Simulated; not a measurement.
# RuO2 (singlet): the correlation ladder at a displaced geometry (v2), def2-SVP

Aim: climb from Hartree-Fock through coupled cluster and multireference methods for RuO2 (singlet) at one geometry and basis, and see what each rung misses.

Computed with an electronic-structure code, Gaussian basis. Level: def2-SVP, core rule «outside noble gas», up to 6 orbitals frozen.

Plan: UHF; CCSD(T) on RHF; CISD; CCSDT(Q) on RHF; CASSCF and NEVPT2, 8 electrons in 8 orbitals.

14 further runs of the same task are left out: 7 that didn't finish, 7 set aside as unsound or not needed.

## (1) The system

The geometry is a PBE0/def2-TZVP stationary point (not a proven minimum) with its atoms shifted at random (size 0.100 Å). No spin-orbit coupling is included. Elements past krypton take def2 core potentials.

3 atoms, charge 0, spin multiplicity 1.

Atoms are counted from 1 here; the program's logs count them from 0.

Bond lengths: Ru1–O2 1.666 Å, Ru1–O3 1.676 Å. Angles: O2–Ru1–O3 171.3°.

In the tables R marks a restricted determinant and U an unrestricted one; 'frontier' is the active space of 8 electrons in 8 orbitals; energies count from the table's Hartree-Fock row.

## (2) UHF

Contents of in.yaml:

```yaml
crystal:
  periodic: [false, false, false]
  atoms:
    - {symbol: Ru, position_ang: [0.084376, 0.005225, -0.005002]}
    - {symbol: O, position_ang: [-0.080498, 0.013599, -1.663109]}
    - {symbol: O, position_ang: [-0.003878, -0.018825, 1.668111]}
basis:
  gaussian: {orbitals: def2-SVP}
magnetization: {spin_polarized: true, initial_magnetization: 0}
hamiltonian: {xc: hf}
output: {orbitals: {seedname: orbitals}}
```

On the command line:

```
$ dft run in.yaml --threads 1 --pin off --events-out ev --progress --plain --max-ram 2393MiB
```

What it wrote (excerpt; [...] marks lines left out):

```text
Functional definition: HF
  name "HF"
  cite "Fock, Z. Phys. 61, 126 (1930) doi:10.1007/BF01340294"
  parent pbe
[...]
590 factors; integrals over basis functions are off by at most 1.2e-3 eV
[...]
mean field -6627.43770001 eV, -243.5538432369 hartree, gradient 8.3e-6 eV, S^2 1.727209; 20 other end points of the search recorded, 0 dependent functions left out
reference -6627.43770001 eV, -243.5538432369 hartree; 16, 16 occupied and 43, 43 virtual orbitals, 590 factors
Total energy: -6627.43770001 eV, -243.5538432369 hartree
```

Wall time 3 min (1 thread of Intel Xeon at 2.50GHz, shared host).

From the report: ⟨S²⟩ of the determinant 1.727 (pure singlet: 0.00). The determinant is far from a pure spin state, so its energy mixes those of several spin states (harmless only where they are near-degenerate, as at dissociation).

The unrestricted solution breaks the spin symmetry, so the restricted determinant is unstable here.

## (3) CCSD(T) on RHF

in.yaml, as its differences from that of step 2:

```diff
@@ -8,4 +8,4 @@
   gaussian: {orbitals: def2-SVP}
-magnetization: {spin_polarized: true, initial_magnetization: 0}
-hamiltonian: {xc: hf}
-output: {orbitals: {seedname: orbitals}}
+magnetization: {spin_polarized: false}
+correlation: {method: ccsd_t, electrons: outside_noble_gas}
+output: {forces: true}
```

Launched as before.

What it wrote (excerpt; [...] marks lines left out):

```text
Functional definition: HF
  name "HF"
  cite "Fock, Z. Phys. 61, 126 (1930) doi:10.1007/BF01340294"
  parent pbe
[...]
590 factors; integrals over basis functions are off by at most 1.2e-3 eV
[...]
mean field -6627.00589045 eV, -243.5379745283 hartree, gradient 4.6e-6 eV, S^2 0.000000; 4 other end points of the search recorded, 0 dependent functions left out; unrestricted orbitals would lower it
determinant -6627.00589045 eV, -243.5379745283 hartree, with singles and doubles -6644.19696697 eV, -244.1697349377 hartree
determinant -6622.89922210 eV, -243.3870572499 hartree, with singles and doubles -6640.61286151 eV, -244.0380214913 hartree
determinant -6621.15981604 eV, -243.3231352563 hartree, with singles and doubles -6637.21044598 eV, -243.9129850271 hartree
6 core orbitals not correlated: weight in the atoms' cores, before any rotation towards them, 0.990 or more for the frozen orbitals, at most 0.006 for the correlated occupied ones
reference -6627.00589045 eV, -243.5379745283 hartree; 10, 10 occupied and 43, 43 virtual orbitals, 590 factors
second order -19.20876896 eV of doubles, -0.00000000 eV of singles
cycle   1  -17.20838460 eV  change   -1.7e-2 eV  update   3.5e-3
[...]
cycle  15  -17.20262459 eV  change    5.4e-6 eV  update   1.4e-6
perturbative correction -1.48815643 eV, -0.0546887399 hartree
[...]
Total energy: -6645.69667147 eV, -244.2248480616 hartree
Atom 0 at     0.084376     0.005225    -0.005002 Å, force     0.575966     0.030824     0.400664 eV/Å
Atom 1 at    -0.080498     0.013599    -1.663109 Å, force    -0.345587     0.000962    -1.986565 eV/Å
Atom 2 at    -0.003878    -0.018825     1.668111 Å, force    -0.230379    -0.031786     1.585902 eV/Å
Dipole moment:     0.112206     0.007061    -0.016696 e Å
```

Wall time 42 s (1 thread of Intel Xeon at 2.50GHz, shared host).

From the report: correlation -18.6908 eV; T1 0.038; largest double amplitude 0.08.

## (4) CISD

in.yaml, as its differences from that of step 3:

```diff
@@ -8,4 +8,2 @@
   gaussian: {orbitals: def2-SVP}
-magnetization: {spin_polarized: false}
-correlation: {method: ccsd_t, electrons: outside_noble_gas}
-output: {forces: true}
+correlation: {active_space: {ras: {orbitals: [10, 0, 43], electrons: 20, max_holes: 2, max_particles: 2}, fixed_orbitals: true}}
```

Same command.

What it wrote:

```text
Functional definition: HF
  name "HF"
  cite "Fock, Z. Phys. 61, 126 (1930) doi:10.1007/BF01340294"
  parent pbe
  exchange = exact_x
  correlation = 0
590 factors; integrals over basis functions are off by at most 1.2e-3 eV
mean field evaluation 1: about -6623.9210 eV, gradient 4.1e1 eV
mean field evaluation 2: about -6623.9494 eV, gradient 4.1e1 eV
mean field evaluation 4: about -6626.9201 eV, gradient 5.9e0 eV
mean field evaluation 8: about -6627.0050 eV, gradient 3.4e-1 eV
mean field evaluation 16: about -6621.0407 eV, gradient 6.4e0 eV
mean field evaluation 32: about -6622.7143 eV, gradient 1.5e0 eV
mean field evaluation 64: about -6626.9695 eV, gradient 1.2e0 eV
mean field evaluation 96: about -6627.0056 eV, gradient 1.2e-1 eV
mean field -6627.00589045 eV, -243.5379745283 hartree, gradient 4.6e-6 eV, S^2 0.000000; 4 other end points of the search recorded, 0 dependent functions left out
reference -6627.00589045 eV, -243.5379745283 hartree; 16, 16 occupied and 43, 43 virtual orbitals, 590 factors
state -6641.80918649 eV, -244.0819856237 hartree
Total energy: -6641.80918649 eV, -244.0819856237 hartree
```

Run time: 24 s. Hardware: 1 thread of Intel Xeon at 2.50GHz, shared host.

From the report: 135,649 determinants.

## (5) CCSDT(Q) on RHF

in.yaml, as its differences from that of step 4:

```diff
@@ -8,2 +8,3 @@
   gaussian: {orbitals: def2-SVP}
-correlation: {active_space: {ras: {orbitals: [10, 0, 43], electrons: 20, max_holes: 2, max_particles: 2}, fixed_orbitals: true}}
+magnetization: {spin_polarized: false}
+correlation: {method: ccsdt_q, electrons: outside_noble_gas}
```

Same command.

What it wrote (excerpt; [...] marks lines left out):

```text
Functional definition: HF
  name "HF"
  cite "Fock, Z. Phys. 61, 126 (1930) doi:10.1007/BF01340294"
  parent pbe
[...]
1039 factors; integrals over basis functions are off by at most 1.2e-7 eV
[...]
mean field -6627.00619456 eV, -243.5379857040 hartree, gradient 4.6e-6 eV, S^2 0.000000; 4 other end points of the search recorded, 0 dependent functions left out; unrestricted orbitals would lower it
determinant -6627.00619456 eV, -243.5379857040 hartree, with singles and doubles -6644.19726390 eV, -244.1697458496 hartree
determinant -6622.89943104 eV, -243.3870649281 hartree, with singles and doubles -6640.61308197 eV, -244.0380295933 hartree
determinant -6621.16005112 eV, -243.3231438953 hartree, with singles and doubles -6637.21070893 eV, -243.9129946903 hartree
6 core orbitals not correlated: weight in the atoms' cores, before any rotation towards them, 0.990 or more for the frozen orbitals, at most 0.006 for the correlated occupied ones
reference -6627.00619456 eV, -243.5379857040 hartree; 10, 10 occupied and 43, 43 virtual orbitals, 1039 factors
second order -19.20879016 eV of doubles, -0.00000000 eV of singles
cycle   1  -14.67310182 eV  change     4.5e0 eV  update   4.1e-1
[...]
cycle  27  -18.56607604 eV  change   -1.8e-6 eV  update   1.3e-6
perturbative correction -0.25236393 eV, -0.0092742032 hartree
Total energy: -6645.82463452 eV, -244.2295506170 hartree
```

It took 3.8 min on 1 thread of Intel Xeon at 2.50GHz, shared host; peak memory 0.81 GiB.

From the report: correlation -18.8184 eV; T1 0.039; largest double amplitude 0.11.

## (6) CASSCF and NEVPT2, 8 electrons in 8 orbitals

in.yaml, as its differences from that of step 5:

```diff
@@ -8,3 +8,2 @@
   gaussian: {orbitals: def2-SVP}
-magnetization: {spin_polarized: false}
-correlation: {method: ccsdt_q, electrons: outside_noble_gas}
+correlation: {method: sc_nevpt2, electrons: outside_noble_gas, active_space: {window: {electrons: 8, orbitals: 8}}}
```

Launched as before.

What it wrote (excerpt; [...] marks lines left out):

```text
Functional definition: HF
  name "HF"
  cite "Fock, Z. Phys. 61, 126 (1930) doi:10.1007/BF01340294"
  parent pbe
[...]
590 factors; integrals over basis functions are off by at most 1.2e-3 eV
[...]
mean field -6627.00589045 eV, -243.5379745283 hartree, gradient 4.6e-6 eV, S^2 0.000000; 4 other end points of the search recorded, 0 dependent functions left out; unrestricted orbitals would lower it
reference -6627.00589045 eV, -243.5379745283 hartree; 16, 16 occupied and 43, 43 virtual orbitals, 590 factors
state -6632.07828326 eV, -243.7243815258 hartree
state -6632.07828326 eV, -243.7243815258 hartree; corrected -6644.46148834 eV, -244.1794559186 hartree
state -6632.02980252 eV, -243.7225998914 hartree
state -6632.02980252 eV, -243.7225998914 hartree; corrected -6644.16336638 eV, -244.1685001389 hartree
state -6632.07828326 eV, -243.7243815258 hartree; corrected -6644.46148834 eV, -244.1794559186 hartree
Total energy: -6644.46148834 eV, -244.1794559186 hartree
```

It took 97 s on 1 thread of Intel Xeon at 2.50GHz, shared host.

From the report: 2,468 determinants; active occupations 1.94, 1.94, 1.90, 1.90, 0.14, 0.13, 0.03, 0.02.

## (7) All levels against the top one

No level here is safe as a reference; RCCSDT(Q) serves as a yardstick only. Rows without a time come out of other runs: HF, MP2 and CCSD of CCSD(T), CCSDT of CCSDT(Q), CASSCF and MRCISD of the multireference runs. The times of RCCSD(T) include forces.

Differences are taken before rounding.

```csv
method,energy from the lowest RHF (meV),from RCCSDT(Q) (meV),time
RHF,0.0,+18818.7,
RMP2,-19208.8,-390.0,
RCCSD,-17202.6,+1616.1,
RCCSD(T),-18690.8,+128.0,42 s
RCCSDT,-18566.4,+252.4,
RCCSDT(Q),-18818.7,0,3.8 min
CASSCF frontier,-5072.4,+13746.4,
NEVPT2 frontier,-17455.6,+1363.1,97 s
```

Not comparable, so not listed: CISD (they don't share determinant, frozen orbitals or solution with the rows shown, or repeat one).

## (8) Summary of results

| quantity | value |
| --- | --- |
| RCCSDT(Q) below the RHF energy | -18.8187 eV |
| RMP2 from RCCSDT(Q) | -390.0 meV |
| RCCSD from RCCSDT(Q) | +1616.1 meV |
| RCCSD(T) from RCCSDT(Q) | +128.0 meV |
| NEVPT2 frontier from RCCSDT(Q) | +1363.1 meV |
| T1 diagnostic | 0.038 |

**Reading.** RCCSD(T) misses by +128.0 meV, 0.7 % of the correlation energy. Warnings: restricted reference is unstable; spin contamination; large T1 diagnostic.
